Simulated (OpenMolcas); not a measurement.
**Ag⁵⁺ among point charges: CASSCF and CASPT2 levels and susceptibility**

Aim: the splitting of the states of Ag⁵⁺ in the field of 6 point charges, its lowest levels with spin-orbit coupling and its magnetic susceptibility.

The numbers are computed with OpenMolcas 26.06 (state-averaged CASSCF and CASPT2, spin-orbit coupling by RASSI with atomic mean-field integrals), except any that are marked as measured or tabulated.

### Step 1. Starting point

| Quantity | Value |
| --- | --- |
| Species | Ag⁵⁺ (silver, Z = 47, 42 electrons) |
| Basis | ANO-RCC-VDZP [6s5p3d1f], 43 functions |
| Scalar Hamiltonian | DKH2, point nucleus |
| Inactive shells | 1s 2s 2p 3s 3p 3d 4s 4p |
| Active space | 6 electrons in 5 orbitals (4d) |
| Some configurations of this space | 4d⁶ |
| Orbitals | optimised for each spin and parity, averaged over all roots |

The outer shells:

4d6
```
4d [↑↓][↑ ][↑ ][↑ ][↑ ]
```

The ion sits among 6 point charges of -1.7 e arranged as a trigonal antiprism (D3d), 2.37 Å from the ion, with a polar angle of 65.7° against the regular 54.74°.

The work runs as a chain of OpenMolcas steps in one folder; each step below is one input file. Labels, J, g values, rates, χT and fits are worked out afterwards by a script from the matrices that RASSI stores. The input lists half of the charges; inversion (Group=XYZ) makes the rest.

### Step 2. Basis and integrals

The input, a.inp:

```
&GATEWAY
Coord
1

Ag 0.0 0.0 0.0
Basis=ANO-RCC-VDZP
Group=XYZ
NoMove
AngMom=0.0 0.0 0.0
AMFI
XField
3 Angstrom 0
0.000000 2.159732 0.975940 -1.700000
1.870383 -1.079866 0.975940 -1.700000
1.870383 1.079866 -0.975940 -1.700000
&SEWARD
```

Command:

```console
> OMP_NUM_THREADS=1 MOLCAS_MEM=1689 MOLCAS_PROJECT=a pymolcas a.inp > a.log
```

What it wrote:

```text
Basis set label: AG.ANO-RCC...6S5P3D1F.

      Electronic valence basis set:
      ------------------
      Associated Effective Charge  47.000000 au
      Associated Actual Charge     47.000000 au
      Nuclear Model: Point charge

      Shell  nPrim  nBasis  Cartesian Spherical Contaminant
         s      21       6        X
         p      18       5        X
         d      13       3                 X
         f       6       1                 X
                  Relativistic Douglas-Kroll-Hess integrals:
                    - DKH order of Hamiltonian: 2
                    - DKH order of Properties : 0
                  Atomic mean-field integrals
```

### Step 3. CASSCF: quintets of even parity, 5 roots

The input, a.inp:

```
&RASSCF
FileOrb=start.orb
Symmetry=1
Spin=5
nActEl=6 0 0
Inactive=9 9
Ras2=5 0
CIRoot=5 5 1
SDav=5
CIMx=300
Iter=120 100
PrWF=0.3
OrbListing=Nothing
MaxOrb=0
>>> COPY $Project.JobIph JOB001
```

start.orb holds the contracted functions of the basis, ordered by shell, or the orbitals of the step before.

What it wrote, cut to the lines that bear on the results:

```text
[...]
      Number of active orbitals                  5
[...]
      Spin quantum number                      2.0
[...]
      Active orbitals                            5   0
[...]
      Number of CSFs                             5
      Number of root(s) required                 5
[...]
      Convergence after  7 iterations
[...]
      Natural orbitals and occupation numbers for root  1
      sym 1:   1.000000   1.000000   2.000000   1.000000   1.000000
      Natural orbitals and occupation numbers for root  2
      sym 1:   1.000000   2.000000   1.000000   1.000000   1.000000
      Natural orbitals and occupation numbers for root  3
      sym 1:   1.000000   1.000000   1.000000   2.000000   1.000000
::    RASSCF root number  1 Total energy:  -5316.86398849
::    RASSCF root number  2 Total energy:  -5316.85583332
::    RASSCF root number  3 Total energy:  -5316.85583332
::    RASSCF root number  4 Total energy:  -5316.83622468
::    RASSCF root number  5 Total energy:  -5316.83622468
```

### Step 4. Reference wave functions, triplets of even parity, 45 roots

The input, a.inp:

```
&RASSCF
FileOrb=start.orb
Symmetry=1
Spin=3
nActEl=6 0 0
Inactive=9 9
Ras2=5 0
CIRoot=45 45 1
SDav=45
CIMx=300
Iter=120 100
PrWF=0.3
OrbListing=Nothing
MaxOrb=0
>>> COPY $Project.JobIph JOB002
```

What it wrote, cut to the lines that bear on the results:

```text
[...]
      Number of active orbitals                  5
[...]
      Spin quantum number                      1.0
[...]
      Active orbitals                            5   0
[...]
      Number of CSFs                            45
      Number of root(s) required                45
[...]
      Convergence after  7 iterations
[...]
      Natural orbitals and occupation numbers for root  1
      sym 1:   0.916860   1.796035   0.784190   1.244482   1.258433
      Natural orbitals and occupation numbers for root  2
      sym 1:   0.788095   0.913015   1.795023   1.285426   1.218440
      Natural orbitals and occupation numbers for root  3
      sym 1:   0.737146   1.740248   1.392730   1.392727   0.737149
::    RASSCF root number  1 Total energy:  -5316.75544494
::    RASSCF root number  2 Total energy:  -5316.75544494
::    RASSCF root number  3 Total energy:  -5316.75522953
[...]
::    RASSCF root number 27 Total energy:  -5316.71319337
::    RASSCF root number 28 Total energy:  -5316.71311551
::    RASSCF root number 29 Total energy:  -5316.71311551
::    RASSCF root number 30 Total energy:  -5316.71287466
```

### Step 5. CASSCF: singlets of even parity, 50 roots

The input, a.inp:

```
&RASSCF
FileOrb=start.orb
Symmetry=1
Spin=1
nActEl=6 0 0
Inactive=9 9
Ras2=5 0
CIRoot=50 50 1
SDav=50
CIMx=300
Iter=120 100
PrWF=0.3
OrbListing=Nothing
MaxOrb=0
>>> COPY $Project.JobIph JOB003
```

What it wrote, cut to the lines that bear on the results:

```text
[...]
      Number of active orbitals                  5
[...]
      Spin quantum number                      0.0
[...]
      Active orbitals                            5   0
[...]
      Number of CSFs                            50
      Number of root(s) required                50
[...]
      Convergence after  7 iterations
[...]
      Natural orbitals and occupation numbers for root  1
      sym 1:   0.623623   1.392584   0.623623   1.392584   1.967586
      Natural orbitals and occupation numbers for root  2
      sym 1:   0.776725   1.229807   0.776724   1.229807   1.986937
      Natural orbitals and occupation numbers for root  3
      sym 1:   1.020309   1.665317   0.594757   1.610336   1.109280
::    RASSCF root number  1 Total energy:  -5316.71084861
::    RASSCF root number  2 Total energy:  -5316.71023866
::    RASSCF root number  3 Total energy:  -5316.70223905
[...]
::    RASSCF root number 27 Total energy:  -5316.64360383
::    RASSCF root number 28 Total energy:  -5316.63799374
::    RASSCF root number 29 Total energy:  -5316.63693223
::    RASSCF root number 30 Total energy:  -5316.63409394
```

### Step 6. RASSI: spin-orbit coupling between the states

The input, a.inp:

```
&RASSI
NrOfJobIphs=3 5 45 50
1 2 3 4 5
1 2 3 4 5 6 7 8 9 10 11 12 13 14 15 16 17 18 19 20 21 22 23 24 25 26 27
28 29 30 31 32 33 34 35 36 37 38 39 40 41 42 43 44 45
1 2 3 4 5 6 7 8 9 10 11 12 13 14 15 16 17 18 19 20 21 22 23 24 25 26 27
28 29 30 31 32 33 34 35 36 37 38 39 40 41 42 43 44 45 46 47 48 49 50
IphNames
JOB001
JOB002
JOB003
EJob
SpinOrbit
DIPRint=1.0
SOCoupling=1000.0
Subsets=2
Property=9
'ANGMOM' 1 'ANGMOM' 2 'ANGMOM' 3 'MLTPL  1' 1 'MLTPL  1' 2 'MLTPL  1' 3
'AMFI' 1 'AMFI' 2 'AMFI' 3
SOProperty=3
'ANGMOM' 1 'ANGMOM' 2 'ANGMOM' 3
```

Command:

```console
> OMP_NUM_THREADS=1 MOLCAS_MEM=1689 MOLCAS_PROJECT=a pymolcas a.inp > a.log
```

What it wrote:

```text
SPIN-FREE ENERGIES:
  (Shifted by EMIN (a.u.) =      -5316.8639884911)

 SF State       Relative EMIN(au)   Rel lowest level(eV)    D:o, cm**(-1)      L_eff

     1             0.0000000000        0.0000000000              0.0000         2.0
     2             0.0081551669        0.2219133951           1789.8522         2.0
     3             0.0081551691        0.2219134574           1789.8527         2.0
     4             0.0277638097        0.7554917501           6093.4519         2.0
     5             0.0277638144        0.7554918775           6093.4529         2.0
     6             0.1085435503        2.9536204708          23822.5557         4.8
     7             0.1085435503        2.9536204708          23822.5557         4.8
     8             0.1087589646        2.9594821922          23869.8337         4.6
     9             0.1099952222        2.9931224774          24141.1609         4.9
    10             0.1099952233        2.9931225055          24141.1611         4.9
    11             0.1115241885        3.0347277678          24476.7301         4.8
    12             0.1154745450        3.1422224448          25343.7332         4.7
    13             0.1154745460        3.1422224729          25343.7334         4.7
    14             0.1185446938        3.2257654513          26017.5530         4.6
    15             0.1185446938        3.2257654513          26017.5530         4.6
    16             0.1210877136        3.2949645435          26575.6813         4.9
    17             0.1253245145        3.4102537708          27505.5516         2.8
    18             0.1253245145        3.4102537708          27505.5516         2.8
    19             0.1253463328        3.4108474759          27510.3402         2.8
    20             0.1291101439        3.5132659927          28336.4012         3.4
    21             0.1291101458        3.5132660465          28336.4017         3.4
    22             0.1314309794        3.5764191441          28845.7657         3.4
    23             0.1344475739        3.6585048622          29507.8317         3.0
    24             0.1355200775        3.6876891732          29743.2191         2.6
    25             0.1355200792        3.6876892198          29743.2194         2.6
    26             0.1374724312        3.7408154248          30171.7112         3.6
    27             0.1385453396        3.7700107496          30407.1873         2.6
    28             0.1406410654        3.8270383516          30867.1460         3.9
    29             0.1406410654        3.8270383516          30867.1460         3.9
    30             0.1472204550        4.0060726634          32311.1551         4.0
    31             0.1472204576        4.0060727357          32311.1557         4.0
    32             0.1507951239        4.1033443613          33095.7042         4.1
    33             0.1508729839        4.1054630395          33112.7925         4.1
    34             0.1508729839        4.1054630395          33112.7925         4.1
    35             0.1511138267        4.1120167041          33165.6514         4.0
    51             0.1531398762        4.1671483204          33610.3179         5.8
    52             0.1537498342        4.1837461243          33744.1882         5.9
    53             0.1617494455        4.4014266362          35499.8999         5.8
    54             0.1617494477        4.4014266970          35499.9004         5.8
    55             0.1626741923        4.4265902797          35702.8584         5.2
Eigenvalues of complex Hamiltonian:
   -----------------------------------
  (Shifted by EMIN (a.u.) =      -5316.8639884911)

 SO State       Relative EMIN(au)   Rel lowest level(eV)    D:o, cm**(-1)     J-value

     1            -0.0111865304        0.0000000000              0.0000         3.9
     2            -0.0104924704        0.0188863328            152.3285         3.8
     3            -0.0104924702        0.0188863403            152.3286         3.8
     4            -0.0081864012        0.0816376731            658.4522         3.3
     5            -0.0081864013        0.0816376717            658.4522         3.3
     6            -0.0019988126        0.2500105358           2016.4710         2.6
     7            -0.0019700508        0.2507931857           2022.7835         2.6
     8             0.0053072130        0.4488176208           3619.9582         2.1
     9             0.0053072130        0.4488176219           3619.9582         2.1
    10             0.0065057483        0.4814314294           3883.0063         2.5
    11             0.0065057494        0.4814314593           3883.0066         2.5
    12             0.0073126396        0.5033880604           4060.0985         2.8
    13             0.0099719193        0.5757507475           4643.7430         1.6
    14             0.0099719199        0.5757507632           4643.7431         1.6
    15             0.0122407316        0.6374882751           5141.6897         1.6
    16             0.0164918004        0.7531657496           6074.6914         1.6
    17             0.0164918003        0.7531657474           6074.6914         1.6
    18             0.0214592610        0.8883372385           7164.9230         1.8
    19             0.0217826474        0.8971370312           7235.8981         1.7
    20             0.0265349643        1.0264541600           8278.9111         1.9
    21             0.0265349685        1.0264542752           8278.9121         1.9
    22             0.0309348007        1.1461798092           9244.5636         1.8
    23             0.0309348008        1.1461798105           9244.5636         1.8
    24             0.0348814089        1.2535724879          10110.7440         1.2
    25             0.0350101303        1.2570751775          10138.9951         1.3
    26             0.0965562347        2.9318299968          23646.8037         3.5
    27             0.0966271449        2.9337595597          23662.3666         3.8
    28             0.0966271473        2.9337596255          23662.3672         3.8
    29             0.0970111532        2.9442089574          23746.6467         3.7
    30             0.0970111534        2.9442089626          23746.6467         3.7
    31             0.0977062583        2.9631237310          23899.2046         4.2
    32             0.0984586477        2.9835972897          24064.3350         3.7
    33             0.0999351307        3.0237744390          24388.3856         4.0
    34             0.0999351314        3.0237744583          24388.3858         4.0
    35             0.1007945205        3.0471596263          24576.9998         3.4
    36             0.1007945212        3.0471596465          24577.0000         3.4
    37             0.1030226535        3.1077902144          25066.0185         2.4
    38             0.1030989931        3.1098675224          25082.7731         2.3
    39             0.1047945446        3.1560058294          25454.9037         4.2
    40             0.1062290896        3.1950417860          25769.7499         4.2
    41             0.1062290897        3.1950417879          25769.7499         4.2
Weights of the five most important spin-orbit-free states for each spin-orbit state.

 SO State  Total energy (au)           Spin-free states, spin, and weights
 -------------------------------------------------------------------------------------------------------
    1        -0.011187       1 2.0  0.6859    2 2.0  0.1403    3 2.0  0.1403   19 1.0  0.0094   27 1.0  0.0045
    2        -0.010492       1 2.0  0.6635    2 2.0  0.2683    3 2.0  0.0317   19 1.0  0.0067   20 1.0  0.0060
    3        -0.010492       1 2.0  0.6635    3 2.0  0.2683    2 2.0  0.0317   19 1.0  0.0067   21 1.0  0.0060
    4        -0.008186       1 2.0  0.5871    2 2.0  0.1828    3 2.0  0.1819    5 2.0  0.0216   20 1.0  0.0052
    5        -0.008186       1 2.0  0.5871    3 2.0  0.1828    2 2.0  0.1819    4 2.0  0.0216   21 1.0  0.0052
    6        -0.001999       2 2.0  0.4419    3 2.0  0.4419    4 2.0  0.0446    5 2.0  0.0446   18 1.0  0.0033
    7        -0.001970       2 2.0  0.4409    3 2.0  0.4409    4 2.0  0.0447    5 2.0  0.0447   18 1.0  0.0030
    8         0.005307       1 2.0  0.3872    3 2.0  0.2777    2 2.0  0.2549    4 2.0  0.0528   18 1.0  0.0061
    9         0.005307       1 2.0  0.3872    2 2.0  0.2777    3 2.0  0.2549    5 2.0  0.0528   17 1.0  0.0061
   10         0.006506       2 2.0  0.6387    3 2.0  0.1813    1 2.0  0.0711    5 2.0  0.0449    4 2.0  0.0438
   11         0.006506       3 2.0  0.6387    2 2.0  0.1813    1 2.0  0.0711    4 2.0  0.0449    5 2.0  0.0438
   12         0.007313       3 2.0  0.4804    2 2.0  0.4804    5 2.0  0.0120    4 2.0  0.0120   40 1.0  0.0026
```

These steps took 27 s in all on 1 thread of Intel Xeon Platinum 8488C (Sapphire Rapids), shared host.

Spin-free states, with their symmetry labels:

| state | degeneracy | E (cm-1) | free-ion L (%) |
| --- | --- | --- | --- |
| 5A1 | 1 | 0 | D (100) |
| 5E | 2 | 1790 | D (100) |
| 5E | 2 | 6093 | D (100) |
| 3E | 2 | 23823 | H (87) |
| 3A2 | 1 | 23870 | H (75) |
| 3E | 2 | 24141 | H (90) |
| 3A1 | 1 | 24477 | H (85) |
| 3E | 2 | 25344 | H (80) |
| 3E | 2 | 26018 | H (77) |
| 3A2 | 1 | 26576 | H (91) |
| 3E | 2 | 27506 | P (50) |
| 3A2 | 1 | 27510 | F (48) |
| 3E | 2 | 28336 | F (62) |
| 3A1 | 1 | 28846 | F (57) |
| 3A2 | 1 | 29508 | F (70) |
| 3E | 2 | 29743 | P (40) |
| 3A1 | 1 | 30172 | G (57) |
| 3A2 | 1 | 30407 | F (58) |
| 3E | 2 | 30867 | G (65) |
| 3E | 2 | 32311 | G (72) |
| 3A1 | 1 | 33096 | G (80) |
| 3E | 2 | 33113 | G (84) |
| 3A2 | 1 | 33166 | G (70) |
| 1A1 | 1 | 33610 | I (90) |

With spin-orbit coupling:

| E (cm-1) | Degeneracy | Label | 2S+1 | g |
| --- | --- | --- | --- | --- |
| 0.0 | 1 | A1 | 5 |  |
| 152.3 | 2 | E | 5 | 0.00 0.00 3.58 |
| 658.5 | 2 | E | 5 | 0.00 0.00 7.10 |
| 2016 | 1 | A2 | 5 |  |
| 2023 | 1 | A1 | 5 |  |
| 3620 | 2 | E | 5 | 0.00 0.00 6.40 |
| 3883 | 2 | E | 5 | 0.00 0.00 4.22 |
| 4060 | 1 | A2 | 5 |  |
| 4644 | 2 | E | 5 | 0.00 0.00 7.61 |
| 5142 | 1 | A1 | 5 |  |
| 6075 | 2 | E | 5 | 0.00 0.00 7.93 |
| 7165 | 1 | A2 | 5 |  |
| 7236 | 1 | A1 | 5 |  |
| 8279 | 2 | E | 5 | 0.00 0.00 3.93 |
| 9245 | 2 | E | 5 | 0.00 0.00 0.06 |
| 10111 | 1 | A1 | 5 |  |
| 10139 | 1 | A2 | 5 |  |
| 23647 | 1 | A1 | 3 |  |
| 23662 | 2 | E | 3 | 0.00 0.00 1.48 |
| 23747 | 2 | E | 3 | 0.00 0.00 1.05 |
| 23899 | 1 | A1 | 3 |  |
| 24064 | 1 | A2 | 3 |  |
| 24388 | 2 | E | 3 | 0.00 0.00 4.80 |
| 24577 | 2 | E | 3 | 0.00 0.00 8.37 |

The table of states holds 24 of 67 computed; the rest, higher up, is left out. Principal g values are given for doublets only; a zero marks a field direction without first-order Zeeman splitting.

Powder χT (cm³ K/mol): 0.10 at 2 K, 0.25 at 5 K, 0.49 at 10 K, 0.98 at 20 K, 2.39 at 50 K, 3.76 at 100 K, 4.29 at 150 K, 4.54 at 200 K, 4.70 at 250 K, 4.80 at 300 K.

(Continued in part 2 of 2.)
